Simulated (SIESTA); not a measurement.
CaHI under changes of volume

One of the cells (24.697 Å³/atom); the others are scaled copies at fixed shape and fractional positions:

```
I Ca H
1.0
     4.07100    0.00000    0.00000
     0.00000    4.07100    0.00000
     0.00000    0.00000    8.94100
I Ca H
2 2 2
Direct
  0.50000 0.00000 0.32500
  0.00000 0.50000 0.67500
  0.50000 0.00000 0.84000
  0.00000 0.50000 0.16000
  0.50000 0.50000 0.00000
  0.00000 0.00000 0.00000
```

```yaml
Program: SIESTA 5.4.2
Functional: LDA
Potentials_or_basis: PseudoDojo 0.4 standard (LDA files)
Basis: DZP (energy shift 0.003 Ry; two zetas on semicore shells; d shell added on Ca)
Grid_cutoff: 800 Ry
Energy_shift: 0.003 Ry
k_mesh: 5 × 5 × 2
Occupations: fermi-dirac, width 0.05 eV
Spin: no spin polarisation
```

```csv
volume (Å³/atom),energy over the lowest point (meV/atom),pressure (GPa),gap on the mesh (eV),largest force (eV/Å)
23.215,0.00,-2.5,3.06,0.999
23.709,8.83,-3.2,3.10,0.976
24.203,19.47,-3.7,3.13,0.955
24.697,31.73,-4.2,3.16,0.935
25.191,45.41,-4.6,3.19,0.916
25.684,?,?,?,?
26.178,76.41,-5.4,3.21,0.884
```

What does the run at 25.684 Å³/atom give?

Energy over the lowest point 60.35 meV/atom; pressure -5.0 GPa; gap on the mesh 3.21 eV; largest force 0.900 eV/Å.

Worked out: A Birch-Murnaghan fit of order 3 (a polynomial in V^(-2/3)) to the other rows has no minimum within the range. It gives 60.33 meV/atom at 25.684 Å³/atom, against the run's 60.35, and -dE/dV = -5.0 GPa, against -5.0. 

Energies are extrapolated to zero smearing.

Caveats: spin-orbit coupling is left out, which moves the levels of the heavy elements; an odd mesh through Γ misses points on the zone boundary, where band edges often lie; the basis of atomic orbitals isn't converged, which shifts pressures, moduli and gaps.

Time and hardware: 7 timed runs behind this (LDA single point; inputs of 6 atoms) took 68 to 82 s of wall time each (median 74 s), on one thread of Arm Neoverse V2. Launch command of the longest: `siesta < CaHI.fdf > CaHI.out 2>&1`. The hosts were shared with other jobs, which can slow a run.
